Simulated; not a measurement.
# LiNbO3: a trial structure relaxed, part 2 of 3

Where does LiNbO3 go from the start given, structure listed in a database for this formula (R-3, No. 148)?

DFT PBE, scalar-relativistic, plane waves, PAW.

## Step 3: Coarse relaxation

Input file input.yaml:

```yaml
crystal:
  lattice:
    - [2.6424238481, 1.52560412, 4.8459605984]
    - [-2.6424238481, 1.52560412, 4.8459605984]
    - [0.0, -3.05120824, 4.8459605984]
  atoms:
    - { symbol: Li, position: [0.63781, 0.63781, 0.63781] }
    - { symbol: Li, position: [0.36219, 0.36219, 0.36219] }
    - { symbol: Nb, position: [0.855609, 0.855609, 0.855609] }
    - { symbol: Nb, position: [0.144391, 0.144391, 0.144391] }
    - { symbol: O, position: [0.045837, 0.437851, 0.783916] }
    - { symbol: O, position: [0.783916, 0.045837, 0.437851] }
    - { symbol: O, position: [0.437851, 0.783916, 0.045837] }
    - { symbol: O, position: [0.954163, 0.562149, 0.216084] }
    - { symbol: O, position: [0.216084, 0.954163, 0.562149] }
    - { symbol: O, position: [0.562149, 0.216084, 0.954163] }
basis:
  ecutwfc: 420
kpoints:
  mp_grid: { grid: [6, 6, 6] }
hamiltonian:
  xc: pbe
scf:
  occupations: { method: gaussian, width: 0.1 }
  lower_state_search: "off"
output:
  forces: true
  stress: true
  eigenvalues: true
relax:
  adjacent_minimum: "off"
  f_tol: 0.04
  max_steps: 70
  cell: { stress_tol: 0.4 }
```

Command:

```console
> dft run input.yaml --threads 1 --pin off --max-ram 2560MiB --backend cpu --events-out ev --progress --plain --runs-dir out
```

Output:

```text
Warning: RAYON_NUM_THREADS=1 ignored (pool sized by the plan → 1); use --threads N
Engine: dft, x86_64-unknown-linux-gnu
Pseudopotentials: kind: paw
Pseudopotential: Li, paw, valence charge 3, recommended cutoff 420 eV (normal), Li.paw
Pseudopotential: Nb, paw, valence charge 13, recommended cutoff 420 eV (normal), Nb.paw
Pseudopotential: O, paw, valence charge 6, recommended cutoff 420 eV (normal), O.paw
Functional definition: PBE
  parameter kappa = 0.804
  parameter beta = 0.06672455060314922
  exchange = pbe_x(kappa = kappa, mu = beta*pi^2/3)
  correlation = pbe_c(beta = beta)
Crystal: 10 atoms, lattice volume = 117.213 Å³
Basis set: ecut = 420 eV, 2285 PW (Γ), exchange–correlation on 80×80×80 points (8 copies of the dense FFT grid, shifted against one another)
Bands: 44, of which v1, the nominal top of the filled ones, is band 34 counted from 1 (33 counted from 0)
Symmetry: 6 space group operations
Space group: R-3 (ITA 148), of the structure as read, at distance tolerance 4.9e-5 Å
k-points: 40 of 216
Non-local potential: Li, projectors of the file, l = 0: 3, l = 1: 2, l = 2: 1
Non-local potential: Nb, projectors of the file, l = 0: 3, l = 1: 2, l = 2: 2, l = 3: 1
Non-local potential: O, projectors of the file, l = 0: 2, l = 1: 2, l = 2: 1
PAW form: soft (Blöchl's): semilocal exchange-correlation on the pseudo side does not see the compensation charge
PAW one-centre angular grid: Li, 110 points (default); XC on 64 Gauss nodes
PAW one-centre angular grid: Nb, 590 points (default); XC on 64 Gauss nodes
PAW one-centre angular grid: O, 110 points (default); XC on 64 Gauss nodes
Initial density: superposition of atomic densities (neutral atoms: chi_scale 0, normalization atom), corrected by the library's trained network
Initial wavefunctions: pseudopotential atomic-orbital guess
Functional: x = pbe(κ = 0.804, μ = 0.2195149727645171), c = pbe(β = 0.06672455060314922)
SCF iter   1: F=—  HF=-12929.236177 eV  |F-HF|=—  |Δ(HF+E_count)|=         —  Δρ=3.58e-3  dr2=8.30e-3  ethr=1.77e-3  ⟨swp⟩=6.5  Hψ=6976  notcnv=0
preconditioner: auto → Resta (q_TF=auto, 2.492 Å⁻¹)  ε∞=5.5  [insulator: Δε(μ)=3.790 eV  Ē_g=11.160 eV  σ=0.100 eV  W_gap=1.00  n_scr=26 (ndim 8)  ℏωp=23.8 eV  f_vac=0.025  D(μ)=0.00/eV (n_scr^D=0)  ε∞_Penn≈5.5]
SCF iter   2: F=—  HF=-12929.237157 eV  |F-HF|=—  |Δ(HF+E_count)|=   9.80e-4  Δρ=1.75e-3  dr2=1.87e-3  ethr=1.22e-5  ⟨swp⟩=2.3  Hψ=3047  notcnv=0
SCF iter   3: F=—  HF=-12929.237496 eV  |F-HF|=—  |Δ(HF+E_count)|=   3.39e-4  Δρ=8.96e-4  dr2=4.42e-4  ethr=2.76e-6  ⟨swp⟩=2.2  Hψ=2297  notcnv=0
SCF iter   4: F=—  HF=-12929.237727 eV  |F-HF|=—  |Δ(HF+E_count)|=   2.31e-4  Δρ=1.17e-4  dr2=2.04e-5  ethr=6.50e-7  ⟨swp⟩=2.0  Hψ=2344  notcnv=0
SCF iter   5: F=—  HF=-12929.237733 eV  |F-HF|=—  |Δ(HF+E_count)|=   6.23e-6  Δρ=3.88e-5  dr2=2.00e-6  ethr=3.00e-8  ⟨swp⟩=2.0  Hψ=2322  notcnv=0
SCF iter   6: F=—  HF=-12929.237734 eV  |F-HF|=—  |Δ(HF+E_count)|=   8.79e-7  Δρ=1.09e-5  dr2=1.93e-7  ethr=2.94e-9  ⟨swp⟩=2.0  Hψ=2296  notcnv=0
SCF iter   7: F=-12929.237734 eV  HF=-12929.237734 eV  |F-HF|=2.03e-8  |Δ(HF+E_count)|=   1.74e-7  Δρ=2.76e-6  dr2=1.17e-8  ethr=1.47e-10  ⟨swp⟩=8.0  Hψ=6553  notcnv=0
SCF 1 converged in 7 iterations: F = -12929.237734 eV  dr2 = 1.17e-8
relax step   1: F+E_penalty+E_count = -12929.23773434 eV  Δ(F+E_penalty+E_count) = +0.000e0 eV  max|allowed force component| = 4.406e-1 eV/Å  Δτ_max = 0.0000 Å  P = -5.004 GPa  Ω = 117.213 Å³  (7 SCF iters, dr2 threshold 1.00e-7 eV, accepted)
Crystal: 10 atoms, lattice volume = 115.053 Å³
Basis set: ecut = 420 eV, 2237 PW (Γ), exchange–correlation on 80×80×80 points (8 copies of the dense FFT grid, shifted against one another)
Initial density: handed on by an earlier stage of this run
Initial wavefunctions: those handed on with the density
iter 1 solved again at ethr=2.54e-5 eV; its pass at ethr=3.10e-3 eV (dr2=1.73e-2 eV) is discarded
SCF iter   1: F=—  HF=-12929.308562 eV  |F-HF|=—  |Δ(HF+E_count)|=         —  Δρ=4.72e-3  dr2=1.77e-2  ethr=2.54e-5  ⟨swp⟩=1.0  Hψ=7295  notcnv=0
preconditioner: auto → Resta (q_TF=auto, 2.499 Å⁻¹)  ε∞=5.4  [insulator: Δε(μ)=3.986 eV  Ē_g=11.461 eV  σ=0.100 eV  W_gap=1.00  n_scr=26 (ndim 8)  ℏωp=24.0 eV  f_vac=0.023  D(μ)=0.00/eV (n_scr^D=0)  ε∞_Penn≈5.4]
SCF iter   2: F=—  HF=-12929.304500 eV  |F-HF|=—  |Δ(HF+E_count)|=   4.06e-3  Δρ=1.75e-3  dr2=4.09e-3  ethr=2.54e-5  ⟨swp⟩=2.1  Hψ=2589  notcnv=0
SCF iter   3: F=—  HF=-12929.303933 eV  |F-HF|=—  |Δ(HF+E_count)|=   5.67e-4  Δρ=8.86e-4  dr2=7.59e-4  ethr=6.01e-6  ⟨swp⟩=2.1  Hψ=2668  notcnv=0
SCF iter   4: F=—  HF=-12929.303861 eV  |F-HF|=—  |Δ(HF+E_count)|=   7.24e-5  Δρ=2.28e-4  dr2=5.15e-5  ethr=1.12e-6  ⟨swp⟩=2.0  Hψ=2504  notcnv=0
SCF iter   5: F=—  HF=-12929.303885 eV  |F-HF|=—  |Δ(HF+E_count)|=   2.44e-5  Δρ=3.58e-5  dr2=2.19e-6  ethr=7.58e-8  ⟨swp⟩=2.5  Hψ=2773  notcnv=0
SCF iter   6: F=-12929.303888 eV  HF=-12929.303888 eV  |F-HF|=2.18e-7  |Δ(HF+E_count)|=   2.61e-6  Δρ=9.76e-6  dr2=1.61e-7  ethr=1.47e-9  ⟨swp⟩=6.0  Hψ=6721  notcnv=0
SCF 2 converged in 6 iterations: F = -12929.303888 eV  dr2 = 1.61e-7
relax step   2: F+E_penalty+E_count = -12929.30388788 eV  Δ(F+E_penalty+E_count) = -6.615e-2 eV  max|allowed force component| = 7.183e-2 eV/Å  Δτ_max = 0.0197 Å  P = +0.236 GPa  Ω = 115.053 Å³  energy of the carried Pulay correction = +8.123e-3 eV  (6 SCF iters, dr2 threshold 1.00e-6 eV, accepted)
Crystal: 10 atoms, lattice volume = 114.921 Å³
iter 1 solved again at ethr=6.40e-7 eV; its pass at ethr=3.10e-3 eV (dr2=4.35e-4 eV) is discarded
SCF iter   1: F=—  HF=-12929.306403 eV  |F-HF|=—  |Δ(HF+E_count)|=         —  Δρ=7.63e-4  dr2=4.73e-4  ethr=6.40e-7  ⟨swp⟩=2.0  Hψ=7105  notcnv=0
preconditioner: auto → Resta (q_TF=auto, 2.500 Å⁻¹)  ε∞=5.4  [insulator: Δε(μ)=3.969 eV  Ē_g=11.446 eV  σ=0.100 eV  W_gap=1.00  n_scr=26 (ndim 8)  ℏωp=24.0 eV  f_vac=0.025  D(μ)=0.00/eV (n_scr^D=0)  ε∞_Penn≈5.4]
SCF iter   2: F=—  HF=-12929.306324 eV  |F-HF|=—  |Δ(HF+E_count)|=   7.91e-5  Δρ=4.01e-4  dr2=1.56e-4  ethr=6.40e-7  ⟨swp⟩=1.9  Hψ=2444  notcnv=0
SCF iter   3: F=—  HF=-12929.306295 eV  |F-HF|=—  |Δ(HF+E_count)|=   2.91e-5  Δρ=5.38e-5  dr2=6.09e-6  ethr=2.30e-7  ⟨swp⟩=2.0  Hψ=2477  notcnv=0
SCF iter   4: F=—  HF=-12929.306295 eV  |F-HF|=—  |Δ(HF+E_count)|=   1.07e-7  Δρ=4.89e-5  dr2=3.01e-6  ethr=8.96e-9  ⟨swp⟩=2.0  Hψ=2480  notcnv=0
SCF iter   5: F=—  HF=-12929.306295 eV  |F-HF|=—  |Δ(HF+E_count)|=   4.08e-7  Δρ=1.77e-5  dr2=3.78e-7  ethr=4.43e-9  ⟨swp⟩=2.0  Hψ=2478  notcnv=0
SCF iter   6: F=-12929.306295 eV  HF=-12929.306295 eV  |F-HF|=2.11e-8  |Δ(HF+E_count)|=   1.04e-7  Δρ=3.71e-6  dr2=2.21e-8  ethr=4.74e-10  ⟨swp⟩=4.4  Hψ=5153  notcnv=0
SCF 3 converged in 6 iterations: F = -12929.306295 eV  dr2 = 2.21e-8
relax step   3: F+E_penalty+E_count = -12929.30629492 eV  Δ(F+E_penalty+E_count) = -2.407e-3 eV  max|allowed force component| = 5.426e-2 eV/Å  Δτ_max = 0.0071 Å  P = +0.072 GPa  Ω = 114.921 Å³  energy of the carried Pulay correction = +8.625e-3 eV  (6 SCF iters, dr2 threshold 3.22e-7 eV, accepted)
Crystal: 10 atoms, lattice volume = 114.983 Å³
iter 1 solved again at ethr=2.40e-6 eV; its pass at ethr=3.10e-3 eV (dr2=1.64e-3 eV) is discarded
SCF iter   1: F=—  HF=-12929.308541 eV  |F-HF|=—  |Δ(HF+E_count)|=         —  Δρ=1.24e-3  dr2=1.76e-3  ethr=2.40e-6  ⟨swp⟩=2.0  Hψ=7278  notcnv=0
preconditioner: auto → Resta (q_TF=auto, 2.500 Å⁻¹)  ε∞=5.4  [insulator: Δε(μ)=3.964 eV  Ē_g=11.438 eV  σ=0.100 eV  W_gap=1.00  n_scr=26 (ndim 8)  ℏωp=24.0 eV  f_vac=0.025  D(μ)=0.00/eV (n_scr^D=0)  ε∞_Penn≈5.4]
SCF iter   2: F=—  HF=-12929.308378 eV  |F-HF|=—  |Δ(HF+E_count)|=   1.63e-4  Δρ=6.87e-4  dr2=6.38e-4  ethr=2.40e-6  ⟨swp⟩=1.0  Hψ=1760  notcnv=0
SCF iter   3: F=—  HF=-12929.308268 eV  |F-HF|=—  |Δ(HF+E_count)|=   1.10e-4  Δρ=2.90e-4  dr2=1.09e-4  ethr=9.38e-7  ⟨swp⟩=2.0  Hψ=2460  notcnv=0
SCF iter   4: F=—  HF=-12929.308248 eV  |F-HF|=—  |Δ(HF+E_count)|=   1.94e-5  Δρ=9.14e-5  dr2=1.40e-5  ethr=1.61e-7  ⟨swp⟩=2.0  Hψ=2434  notcnv=0
SCF iter   5: F=—  HF=-12929.308250 eV  |F-HF|=—  |Δ(HF+E_count)|=   1.44e-6  Δρ=3.59e-5  dr2=1.11e-6  ethr=2.06e-8  ⟨swp⟩=2.0  Hψ=2418  notcnv=0
SCF iter   6: F=-12929.308251 eV  HF=-12929.308251 eV  |F-HF|=1.11e-7  |Δ(HF+E_count)|=   1.36e-6  Δρ=6.36e-6  dr2=6.86e-8  ethr=2.71e-10  ⟨swp⟩=5.3  Hψ=6349  notcnv=0
SCF 4 converged in 6 iterations: F = -12929.308251 eV  dr2 = 6.86e-8
relax step   4: F+E_penalty+E_count = -12929.30825134 eV  Δ(F+E_penalty+E_count) = -1.956e-3 eV  max|allowed force component| = 3.693e-2 eV/Å  Δτ_max = 0.0200 Å  P = -0.116 GPa  Ω = 114.983 Å³  energy of the carried Pulay correction = +8.389e-3 eV  (6 SCF iters, dr2 threshold 1.84e-7 eV, accepted)
Initial wavefunctions: pseudopotential atomic-orbital guess (no wavefunctions were taken with the density)
iter 1 solved again at ethr=6.91e-8 eV; its pass at ethr=3.10e-3 eV (dr2=4.70e-5 eV) is discarded
SCF iter   1: F=—  HF=-12929.300884 eV  |F-HF|=—  |Δ(HF+E_count)|=         —  Δρ=1.51e-4  dr2=4.08e-6  ethr=6.91e-8  ⟨swp⟩=3.1  Hψ=11567  notcnv=0
preconditioner: auto → Resta (q_TF=auto, 2.500 Å⁻¹)  ε∞=5.4  [insulator: Δε(μ)=3.967 eV  Ē_g=11.439 eV  σ=0.100 eV  W_gap=1.00  n_scr=26 (ndim 8)  ℏωp=24.0 eV  f_vac=0.025  D(μ)=0.00/eV (n_scr^D=0)  ε∞_Penn≈5.4]
SCF iter   2: F=—  HF=-12929.300890 eV  |F-HF|=—  |Δ(HF+E_count)|=   5.79e-6  Δρ=7.36e-5  dr2=1.56e-6  ethr=6.01e-9  ⟨swp⟩=2.0  Hψ=2717  notcnv=0
SCF iter   3: F=—  HF=-12929.300891 eV  |F-HF|=—  |Δ(HF+E_count)|=   1.40e-6  Δρ=3.47e-5  dr2=2.21e-7  ethr=2.29e-9  ⟨swp⟩=2.6  Hψ=2458  notcnv=0
SCF iter   4: F=—  HF=-12929.300891 eV  |F-HF|=—  |Δ(HF+E_count)|=   4.37e-7  Δρ=3.06e-6  dr2=9.40e-9  ethr=3.25e-10  ⟨swp⟩=2.0  Hψ=2720  notcnv=0
SCF iter   5: F=-12929.300892 eV  HF=-12929.300892 eV  |F-HF|=1.91e-9  |Δ(HF+E_count)|=   9.19e-9  Δρ=7.39e-7  dr2=1.48e-9  ethr=9.41e-12  ⟨swp⟩=4.9  Hψ=5861  notcnv=0
SCF 5 converged in 5 iterations: F = -12929.300892 eV  dr2 = 1.48e-9
relax step   5: F+E_penalty+E_count = -12929.30089151 eV  Δ(F+E_penalty+E_count) = +7.360e-3 eV  max|allowed force component| = 3.690e-2 eV/Å  Δτ_max = 0.0000 Å  P = -0.239 GPa  Ω = 114.983 Å³  stress off target by 3.26e-1 GPa  SCF on the basis re-selected at this cell (its energy is not comparable with the rows above)  (5 SCF iters)
basis re-selected at this cell: Δ(F+E_penalty+E_count) = +7.360e-3 eV, ΔP = -0.123 GPa vs the last step (what re-selecting the basis moved, of the pressure what is left beyond the Pulay correction that the steps carried, after the strain that the cell walked since its last selection, with what the two solves' SCF thresholds leave and, on support functions, any second-order correction that the steps lacked; it is no measure of the basis error at this ecutwfc). This SCF's stress stands 3.26e-1 GPa from its target on what of the cell is left free (relax.cell.stress_tol is 4.00e-1 GPa) and its largest allowed force component is 3.69e-2 eV/Å (relax.f_tol is 4.00e-2 eV/Å): within both
SCF converged after 5 iterations
Free energy (F): -12929.300892 eV
Harris-Foulkes:  -12929.300892 eV  (|F-HF|=1.91e-9)
Internal energy: -12929.300892 eV  (E = F + TS)
E sigma→0 (E₀):  -12929.300892 eV
Fermi energy:    8.069938 eV
--- Per-component energies (eV) ---
  E_band       = -590.899704
  E_kinetic    = 1882.757341
  E_local      = -4815.798063  (includes V_loc(G=0)·N_el)
  E_nonlocal   = 450.344983
  E_hartree    = 1681.235240
  E_xc         = -817.167475
  E_vxc        = -1020.512277  (∫ρ·V_xc dr)
  E_paw        = -7133.384474  (= ΣΔE_a)
  E_vpaw       = -450.176199  (= ΣTr[D̂ρ^β])
  E_aug_tail   = 0.014696  (compensation charges beyond the density's cutoff)
  E_ewald      = -4177.303139
  E_smearing   = -0.000000  (= −TS)
  E_closure    = 0.000000  (closes the sum)
  Σ components = -12929.300892   (vs F -12929.300892, Δ=0.00e0)
--- Forces (eV/Å), atoms counted from 1 ---
  atom   1  Li    -0.00000000    -0.00000000     0.03690480
  atom   2  Li     0.00000000     0.00000000    -0.03690480
  atom   3  Nb     0.00000000    -0.00000000     0.02491231
  atom   4  Nb    -0.00000000     0.00000000    -0.02491231
  atom   5  O      0.00788289    -0.00906477     0.00926691
  atom   6  O      0.00390887     0.01135917     0.00926691
  atom   7  O     -0.01179177    -0.00229440     0.00926691
  atom   8  O     -0.00788289     0.00906477    -0.00926691
  atom   9  O     -0.00390887    -0.01135917    -0.00926691
  atom  10  O      0.01179177     0.00229440    -0.00926691
  max |Σ_I F_I| component: 1.21e-17 eV/Å
--- Stress (GPa, compression-positive) ---
       -0.325615      -0.000000       0.000000
        0.000000      -0.325615       0.000000
        0.000000       0.000000      -0.064577
  P = ⅓ Tr σ = -0.2386 GPa (-2.386 kbar)
--- Band table (eV; the first three rows and the last of 40) ---
  k-point 0: bands = ["-47.9056", "-47.8288", "-36.5745", "-36.5664", "-24.3665", "-24.3665", "-24.0799", "-23.9291", "-23.9291", "-23.9214", "-10.6529", "-9.7305", "-9.7305", "-9.2453", "-9.2453", "-9.2317", "2.0825", "2.8123", "2.8123", "2.8972", "2.8972", "3.2385", "3.3262", "3.3262", "4.2952", "4.4876", "4.4876", "4.9316", "5.6072", "5.6111", "5.6111", "5.7617", "5.8896", "5.8896", "10.5042", "10.7219", "10.9254", "10.9254", "11.1307", "11.1307", "13.0696", "14.2031", "14.2031", "14.6885"]
  k-point 1: bands = ["-47.9011", "-47.8333", "-36.5740", "-36.5669", "-24.3773", "-24.3515", "-24.0650", "-23.9826", "-23.9220", "-23.8954", "-10.5649", "-9.7856", "-9.7425", "-9.3365", "-9.2736", "-9.1257", "2.1762", "2.4443", "2.5303", "2.7657", "3.0697", "3.3912", "3.4185", "3.6162", "3.9299", "4.5417", "4.9324", "5.1747", "5.3071", "5.4130", "5.6996", "5.7820", "5.8346", "5.9311", "10.4235", "10.5529", "10.9232", "11.0320", "11.1382", "11.1890", "13.3934", "14.0570", "14.1487", "14.6816"]
  k-point 2: bands = ["-47.8895", "-47.8451", "-36.5728", "-36.5681", "-24.3973", "-24.3141", "-24.0535", "-24.0294", "-23.9163", "-23.8860", "-10.3423", "-9.9056", "-9.7640", "-9.4428", "-9.3231", "-9.0376", "2.1153", "2.2486", "2.4156", "2.6817", "2.7801", "3.4745", "3.7450", "3.9187", "3.9977", "4.3984", "4.9019", "5.2015", "5.4067", "5.5283", "5.6159", "5.7798", "5.8547", "5.9458", "10.2510", "10.2615", "10.8381", "10.9993", "11.3025", "11.3963", "13.4862", "13.9508", "14.4438", "14.7087"]
  k-point 39: bands = ["-47.9053", "-47.8290", "-36.5744", "-36.5665", "-24.3679", "-24.3679", "-24.0890", "-23.9280", "-23.9280", "-23.9141", "-10.4562", "-9.7142", "-9.7142", "-9.4649", "-9.2541", "-9.2541", "2.5418", "2.5418", "2.9384", "2.9549", "3.0607", "3.0607", "3.5801", "3.5801", "4.2106", "4.2317", "4.2317", "4.3493", "5.3027", "5.7191", "5.7822", "5.7822", "5.7911", "5.7911", "10.4052", "10.9266", "10.9266", "11.0080", "11.1658", "11.1658", "14.1818", "14.1818", "14.4595", "14.5907"]
--- Relaxed structure (4 steps of the walk, 4 accepted, 1 SCFs on fresh bases) ---
  F+E_penalty+E_count = -12929.30089151 eV   max|allowed force component| = 3.690e-2 eV/Å   (the final SCF, on the basis selected at the relaxed cell)
  cell:  # Å, volume = 114.9832 Å³
    - [2.6253721759469855, 1.5157593325059453, 4.815726682907529]
    - [-2.6253721759469855, 1.5157593325059453, 4.815726682907529]
    - [-2.1827647674248924e-19, -3.031518665011891, 4.815726682907529]
  atoms:
    - { symbol: Li, position: [0.6407085723668834, 0.6407085723668834, 0.6407085723668833] }
    - { symbol: Li, position: [0.35929142763311656, 0.35929142763311656, 0.35929142763311656] }
    - { symbol: Nb, position: [0.8554684376784814, 0.8554684376784814, 0.8554684376784811] }
    - { symbol: Nb, position: [0.1445315623215186, 0.1445315623215186, 0.14453156232151856] }
    - { symbol: O, position: [0.044653900859017714, 0.43719535703644674, 0.786746445587478] }
    - { symbol: O, position: [0.7867464455874782, 0.0446539008590176, 0.43719535703644674] }
    - { symbol: O, position: [0.43719535703644674, 0.7867464455874782, 0.04465390085901755] }
    - { symbol: O, position: [0.9553460991409823, 0.5628046429635534, 0.21325355441252186] }
    - { symbol: O, position: [0.2132535544125218, 0.9553460991409825, 0.5628046429635533] }
    - { symbol: O, position: [0.5628046429635534, 0.2132535544125218, 0.9553460991409823] }
```

It took 55 s on 1 thread of Intel Xeon Platinum 8259CL at 2.50GHz (Skylake/Cascade Lake), shared host; peak memory 0.56 GiB.

The steps of the relaxation:

| step | E - E(step 1) (eV/cell) | largest force component (eV/Å) | pressure (GPa) | volume (Å³) |
| --- | --- | --- | --- | --- |
| 1 | 0.0000 | 0.4406 | -5.00 | 117.21 |
| 2 | -0.0662 | 0.0718 | 0.24 | 115.05 |
| 3 | -0.0686 | 0.0543 | 0.07 | 114.92 |
| 4 | -0.0705 | 0.0369 | -0.12 | 114.98 |
| 5 | -0.0632 | 0.0369 | -0.24 | 114.98 |

Step 1 is the start. Step 5 repeats the geometry before it on a plane-wave basis chosen anew for that cell, so its energy need not be comparable with the rows above.

Lengths and angles in the start's conventional setting:

|  | before | after | change |
| --- | --- | --- | --- |
| a (Å) | 5.285 | 5.251 | -0.6 % |
| b (Å) | 5.285 | 5.251 | -0.6 % |
| c (Å) | 14.538 | 14.447 | -0.6 % |
| volume (Å³/atom) | 11.72 | 11.50 | -1.9 % |
| shortest distance (Å) | 1.915 | 1.895 | -1.1 % |
| space group (0.01 Å) | R-3 | R-3 | same |

Forces and stress were held to the start's 6 operations: a distortion of lower symmetry was not tested.

(Part 2 of 3 ends here.)
